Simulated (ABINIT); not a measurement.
# Cu: single point with PBE

Cu:

```
Cu
1.0
     1.21846   -3.97638    0.00000
     1.21846    3.97638    0.00000
     0.00000    0.00000    2.47550
Cu
2
Direct
  0.16202 0.90259 0.39751
  0.83798 0.09741 0.60249
```

- Program: ABINIT 10.8.3 (patched build)
- Task: single point
- Functional: PBE
- Potentials or basis: JTH PAW PBE v2.0
- Cutoff: 707 eV
- k mesh: 11 × 11 × 11
- Occupations: fermi-dirac, width 0.05 eV
- Spin: no spin polarisation
- Fine-grid cutoff: 1306.15 eV

```yaml
Pressure: 19.5 GPa
Largest_force: 1.625 eV/Å
Band_gap_on_the_k_mesh: none (metal or under the smearing width)
Valence_electrons_inside_the_program's_atomic_spheres: Cu 17.44 (radii [1.0588] Å)
```

Forces in eV/Å, atoms in the order of the input:
```
Cu  -0.183 -0.840 -1.380
Cu   0.183  0.840  1.380
```

Stress tensor (GPa, compression positive):
```
10.17 -8.73  0.55
-8.73 46.68  2.17
 0.55  2.17  1.77
```

Levels at points of the mesh, in eV from the Fermi level:
| k point | band 17 | band 18 | band 19 | band 20 | band 21 | band 22 |
| --- | --- | --- | --- | --- | --- | --- |
| (0.00, 0.00, 0.00) | -2.04 | -1.66 | -1.65 | -0.13 | 5.03 | 16.35 |

Wall time 12 min on 1 thread of Arm Neoverse V1, on a shared host, peak memory 0.54 GiB.

